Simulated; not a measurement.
# CH7AlBFSi: one molecule under many settings

Aim: run CH7AlBFSi under a spread of inputs, and see what each costs and gives.

Program: an electronic-structure code, Gaussian basis. Level of theory: the settings change from run to run. These are calculated values, not measurements.

**1. The geometry**

The geometry comes from an earlier relaxation with PBE0-D4 in a triple-zeta def2 set; it is a stationary point, not always the lowest conformer.

SMILES `[BH2][Al]([CH3])[SiH2]F`, 12 atoms, charge 0, spin multiplicity 1.

Atoms are counted from 1 here; the program's logs count them from 0.

Bond lengths: B1–Al2 2.113 Å, B1–H6 1.200 Å, B1–H7 1.200 Å, Al2–C3 1.962 Å, Al2–Si4 2.481 Å, C3–H8 1.095 Å, C3–H9 1.095 Å, C3–H10 1.092 Å, Si4–F5 1.617 Å, Si4–H11 1.494 Å, Si4–H12 1.494 Å. Angles: Al2–B1–H6 122.8°, Al2–B1–H7 122.7°, H6–B1–H7 114.4°, B1–Al2–C3 125.8°, B1–Al2–Si4 117.5°, C3–Al2–Si4 116.6°, Al2–C3–H8 110.2°, Al2–C3–H9 110.6°, Al2–C3–H10 113.5°, H8–C3–H9 106.4°, H8–C3–H10 107.9°, H9–C3–H10 108.0°, Al2–Si4–F5 110.9°, Al2–Si4–H11 113.2°, Al2–Si4–H12 113.2°, F5–Si4–H11 106.5°, F5–Si4–H12 106.5°, H11–Si4–H12 106.0°.

**2. PBEsol/def2-mTZVPP**

Set apart from the defaults: a point charge of 0.50 e beside it.

in.yaml reads:

```yaml
crystal:
  periodic: [false, false, false]
  atoms:
    - {symbol: B, position_ang: [0.072781, 2.370262, 0.045480]}
    - {symbol: Al, position_ang: [0.212199, 0.263677, 0.134624]}
    - {symbol: C, position_ang: [1.608642, -0.757303, 1.060613]}
    - {symbol: Si, position_ang: [-1.543841, -1.052642, -1.022839]}
    - {symbol: F, position_ang: [-2.617679, -0.078533, -1.739904]}
    - {symbol: H, position_ang: [0.566451, 3.017281, -0.836923]}
    - {symbol: H, position_ang: [-0.541717, 3.014996, 0.850292]}
    - {symbol: H, position_ang: [1.165263, -1.376794, 1.847784]}
    - {symbol: H, position_ang: [2.105279, -1.445489, 0.368645]}
    - {symbol: H, position_ang: [2.374262, -0.128727, 1.519853]}
    - {symbol: H, position_ang: [-1.002843, -1.946126, -2.091467]}
    - {symbol: H, position_ang: [-2.321800, -1.935902, -0.102159]}
basis:
  gaussian: {orbitals: def2-mTZVPP, point_charges: [{charge: 0.50, position_ang: [7.096, -0.821, 0.811]}]}
hamiltonian: {xc: {name: PBEsol}}
```

Started as:

```sh
> dft run in.yaml --threads 4 --pin off --events-out ev --progress --plain --max-ram 10444MiB
```

What it wrote:

```text
Functional definition: PBEsol
  name "PBEsol"
  cite "Perdew et al., Phys. Rev. Lett. 100, 136406 (2008) doi:10.1103/PhysRevLett.100.136406"
  cite "Perdew, Burke & Ernzerhof, Phys. Rev. Lett. 77, 3865 (1996) doi:10.1103/PhysRevLett.77.3865"
  parent pbesol
  exchange = pbesol_x
  correlation = pbesol_c
1391 factors; their error is unknown
mean field evaluation 1: about -18951.7071 eV, gradient 7.0e1 eV
mean field evaluation 2: about -18931.1614 eV, gradient 1.1e2 eV
mean field evaluation 4: about -18962.5053 eV, gradient 8.6e0 eV
mean field evaluation 8: about -18962.6675 eV, gradient 2.5e-1 eV
mean field evaluation 16: about -18962.6359 eV, gradient 1.2e-4 eV
mean field -18962.63588638 eV, -696.8640154884 hartree, gradient 3.8e-5 eV, S^2 0.000000; 0 other end points of the search recorded, 0 dependent functions left out
reference -18962.63594226 eV, -696.8640175418 hartree; 27, 27 occupied and 119, 119 virtual orbitals, 1391 factors
Total energy: -18962.63594226 eV, -696.8640175418 hartree
```

Run time: 0.65 s. Hardware: 4 threads of INTEL XEON PLATINUM 8581C at 2.30GHz, shared host.

**3. wB97M-V/cc-pVTZ-DK**

This run has multiplicity 3, atoms shaken by 0.15 Å, relativity set to none.

in.yaml reads:

```yaml
crystal:
  periodic: [false, false, false]
  atoms:
    - {symbol: B, position_ang: [0.322895, 2.470430, 0.061032]}
    - {symbol: Al, position_ang: [0.289642, 0.013420, 0.341554]}
    - {symbol: C, position_ang: [1.711352, -0.644390, 1.030706]}
    - {symbol: Si, position_ang: [-1.451648, -1.036893, -0.928088]}
    - {symbol: F, position_ang: [-2.786042, -0.134300, -1.910677]}
    - {symbol: H, position_ang: [0.384504, 3.295459, -0.966280]}
    - {symbol: H, position_ang: [-0.695968, 2.901851, 0.701543]}
    - {symbol: H, position_ang: [1.106208, -1.538905, 1.740569]}
    - {symbol: H, position_ang: [2.360798, -1.566798, 0.351583]}
    - {symbol: H, position_ang: [2.289488, -0.312333, 1.644375]}
    - {symbol: H, position_ang: [-0.972677, -1.678049, -2.288674]}
    - {symbol: H, position_ang: [-2.248236, -2.097893, -0.156466]}
basis:
  gaussian: {orbitals: cc-pVTZ-DK}
magnetization: {spin_polarized: true, initial_magnetization: 2}
hamiltonian: {xc: {name: wB97M-V}, pseudopotentials: {relativity: none}}
```

Same command.

What it wrote, cut to the lines that bear on the results:

```text
Functional definition: wB97M-V
  name "wB97M-V"
  cite "Mardirossian & Head-Gordon, J. Chem. Phys. 144, 214110 (2016) doi:10.1063/1.4952647"
  cite "Becke, J. Chem. Phys. 107, 8554 (1997) doi:10.1063/1.475007"
  cite "Vydrov & Van Voorhis, J. Chem. Phys. 133, 244103 (2010) doi:10.1063/1.3521275"
  # Of w^i u^j: cxij and so on, Table III.
[...]
  gx(w, u) = 1 - cx + cx01*u + cx10*w
  gss(w, u) = css00 + css04*u^4 + css10*w + css20*w^2 + css43*w^4*u^3
  gos(w, u) = cos00 + cos10*w + (cos20 + cos21*u)*w^2 + (cos60 + cos61*u)*w^6
[...]
      + integral(e_c_pw_mod_opposite_spin*gos(b97_w_opposite, b97_u_opposite)) + vv10(b, c)
1499 factors; their error is unknown
367 factors; integrals over basis functions are off by at most 1.9e-5 eV
[...]
mean field -19004.84388521 eV, -698.4151308354 hartree, gradient 3.3e-5 eV, S^2 2.004532; 2 other end points of the search recorded, 0 dependent functions left out
reference -19004.84394746 eV, -698.4151331233 hartree; 28, 26 occupied and 228, 230 virtual orbitals, 1499 factors
WARN: the results are in doubt because the basis set is contracted for relativity, which is off
Total energy: -19004.84394746 eV, -698.4151331233 hartree
In doubt: the basis set is contracted for relativity, which is off
```

Run time: 13 s. Hardware: 4 threads of INTEL XEON PLATINUM 8581C at 2.30GHz, shared host; peak memory 1.3 GiB.

⟨S²⟩ 2.005. The log holds a warning on this run.

**4. BLYP/6-31G***

Set apart from the defaults: charge +1, multiplicity 2, finite nuclei, the search for lower states set to full.

in.yaml reads:

```yaml
crystal:
  periodic: [false, false, false]
  atoms:
    - {symbol: B, position_ang: [0.072781, 2.370262, 0.045480]}
    - {symbol: Al, position_ang: [0.212199, 0.263677, 0.134624]}
    - {symbol: C, position_ang: [1.608642, -0.757303, 1.060613]}
    - {symbol: Si, position_ang: [-1.543841, -1.052642, -1.022839]}
    - {symbol: F, position_ang: [-2.617679, -0.078533, -1.739904]}
    - {symbol: H, position_ang: [0.566451, 3.017281, -0.836923]}
    - {symbol: H, position_ang: [-0.541717, 3.014996, 0.850292]}
    - {symbol: H, position_ang: [1.165263, -1.376794, 1.847784]}
    - {symbol: H, position_ang: [2.105279, -1.445489, 0.368645]}
    - {symbol: H, position_ang: [2.374262, -0.128727, 1.519853]}
    - {symbol: H, position_ang: [-1.002843, -1.946126, -2.091467]}
    - {symbol: H, position_ang: [-2.321800, -1.935902, -0.102159]}
basis:
  gaussian: {orbitals: "6-31G*", nuclear_model: gaussian}
total_charge: 1
magnetization: {spin_polarized: true, initial_magnetization: 1}
hamiltonian: {xc: {name: BLYP}}
scf: {lower_state_search: full}
```

Same command.

What it wrote, cut to the lines that bear on the results:

```text
Functional definition: BLYP
  name "BLYP"
  cite "Becke, Phys. Rev. A 38, 3098 (1988) doi:10.1103/PhysRevA.38.3098"
  cite "Lee, Yang & Parr, Phys. Rev. B 37, 785 (1988) doi:10.1103/PhysRevB.37.785"
[...]
1158 factors; their error is unknown
[...]
mean field -19007.78573383 eV, -698.5232417785 hartree, gradient 1.6e-5 eV, S^2 0.754503; 4 other end points of the search recorded, 0 dependent functions left out
reference -19007.78612117 eV, -698.5232560127 hartree; 27, 26 occupied and 70, 71 virtual orbitals, 1158 factors
Total energy: -19007.78612117 eV, -698.5232560127 hartree
```

Wall time 1.5 s (4 threads of INTEL XEON PLATINUM 8581C at 2.30GHz, shared host).

⟨S²⟩ 0.755.

**5. HF/def2-TZVPD**

Set apart from the defaults: multiplicity 3, restricted open-shell orbitals, a grid of angular degree 23, high accuracy.

in.yaml: that of step 4 with these lines changed.

```diff
@@ -16,6 +16,5 @@
 basis:
-  gaussian: {orbitals: "6-31G*", nuclear_model: gaussian}
-total_charge: 1
-magnetization: {spin_polarized: true, initial_magnetization: 1}
-hamiltonian: {xc: {name: BLYP}}
-scf: {lower_state_search: full}
+  gaussian: {orbitals: def2-TZVPD, final_grid: {core_spheres: 8, valence_spheres: 7, degree: 23}}
+magnetization: {spin_polarized: false, initial_magnetization: 2}
+hamiltonian: {xc: {name: HF}}
+accuracy: high
```

The command is unchanged.

What it wrote:

```text
Functional definition: HF
  name "HF"
  cite "Fock, Z. Phys. 61, 126 (1930) doi:10.1007/BF01340294"
  parent pbe
  exchange = exact_x
  correlation = 0
4404 factors; integrals over basis functions are off by at most 5.2e-9 eV
mean field evaluation 1: about -18959.0774 eV, gradient 4.0e1 eV
mean field evaluation 2: about -18959.0848 eV, gradient 4.0e1 eV
mean field evaluation 4: about -18964.2293 eV, gradient 4.3e0 eV
mean field evaluation 8: about -18964.5842 eV, gradient 2.9e-1 eV
mean field evaluation 16: about -18727.8884 eV, gradient 2.1e2 eV
mean field evaluation 32: about -18963.2022 eV, gradient 1.1e0 eV
mean field evaluation 64: about -18961.9086 eV, gradient 6.6e0 eV
mean field -18964.58522115 eV, -696.9356522197 hartree, gradient 6.8e-8 eV, S^2 2.000000; 1 other end points of the search recorded, 0 dependent functions left out
reference -18964.58522115 eV, -696.9356522197 hartree; 28, 26 occupied and 235, 237 virtual orbitals, 4404 factors
Total energy: -18964.58522115 eV, -696.9356522197 hartree
```

Run time: 14 s. Hardware: 4 threads of INTEL XEON PLATINUM 8581C at 2.30GHz, shared host; peak memory 2.1 GiB.

**6. LC-wPBE/ANO-RCC-VTZP**

in.yaml: that of step 5 with these lines changed.

```diff
@@ -16,5 +16,4 @@
 basis:
-  gaussian: {orbitals: def2-TZVPD, final_grid: {core_spheres: 8, valence_spheres: 7, degree: 23}}
-magnetization: {spin_polarized: false, initial_magnetization: 2}
-hamiltonian: {xc: {name: HF}}
-accuracy: high
+  gaussian: {orbitals: ANO-RCC-VTZP}
+hamiltonian: {xc: {name: LC-wPBE}}
+output: {forces: true}
```

Same command.

What it wrote, cut to the lines that bear on the results:

```text
Functional definition: LC-wPBE
  name "LC-wPBE"
  cite "Vydrov & Scuseria, J. Chem. Phys. 125, 234109 (2006) doi:10.1063/1.2409292"
  cite "Heyd & Scuseria, J. Chem. Phys. 120, 7274 (2004) doi:10.1063/1.1668634"
  cite "Ernzerhof & Perdew, J. Chem. Phys. 109, 3313 (1998) doi:10.1063/1.476928"
  cite "Perdew, Burke & Ernzerhof, Phys. Rev. Lett. 77, 3865 (1996) doi:10.1103/PhysRevLett.77.3865"
  parent pbe
[...]
1813 factors; their error is unknown
672 factors; integrals over basis functions are off by at most 5.1e-5 eV
[...]
mean field -19045.97659818 eV, -699.9267301566 hartree, gradient 4.3e-5 eV, S^2 0.000000; 0 other end points of the search recorded, 0 dependent functions left out
[...]
reference -19045.97659819 eV, -699.9267301570 hartree; 27, 27 occupied and 229, 229 virtual orbitals, 1813 factors
Total energy: -19045.97659819 eV, -699.9267301570 hartree
Relativity: scalar
[...]
Atom 2 at     1.608642    -0.757303     1.060613 Å, force    -0.061911     0.039197    -0.038132 eV/Å
Atom 3 at    -1.543841    -1.052642    -1.022839 Å, force     0.330060    -0.288591     0.219951 eV/Å
Atom 4 at    -2.617679    -0.078533    -1.739904 Å, force    -0.233673     0.201800    -0.155549 eV/Å
Atom 5 at     0.566451     3.017281    -0.836923 Å, force    -0.027023    -0.043162     0.068771 eV/Å
Atom 6 at    -0.541717     3.014996     0.850292 Å, force     0.051988    -0.043091    -0.052566 eV/Å
Atom 7 at     1.165263    -1.376794     1.847784 Å, force     0.047729     0.053754    -0.065264 eV/Å
Atom 8 at     2.105279    -1.445489     0.368645 Å, force    -0.035757     0.059936     0.066339 eV/Å
Atom 9 at     2.374262    -0.128727     1.519853 Å, force    -0.053790    -0.058453    -0.031915 eV/Å
Atom 10 at    -1.002843    -1.946126    -2.091467 Å, force    -0.056473     0.065933     0.070382 eV/Å
Atom 11 at    -2.321800    -1.935902    -0.102159 Å, force     0.043454     0.065329    -0.080027 eV/Å
Dipole moment:     0.417185    -0.053782     0.276286 e Å
```

Wall time 8 s (4 threads of INTEL XEON PLATINUM 8581C at 2.30GHz, shared host); peak memory 0.94 GiB.

Largest force 0.491 eV/Å, dipole 2.42 D.

(Continued in part 2 of 2.)

Hardware for the timed runs behind this: 4 threads of Intel Xeon Platinum 8581C. The machines were shared with other jobs. The program was a development build.
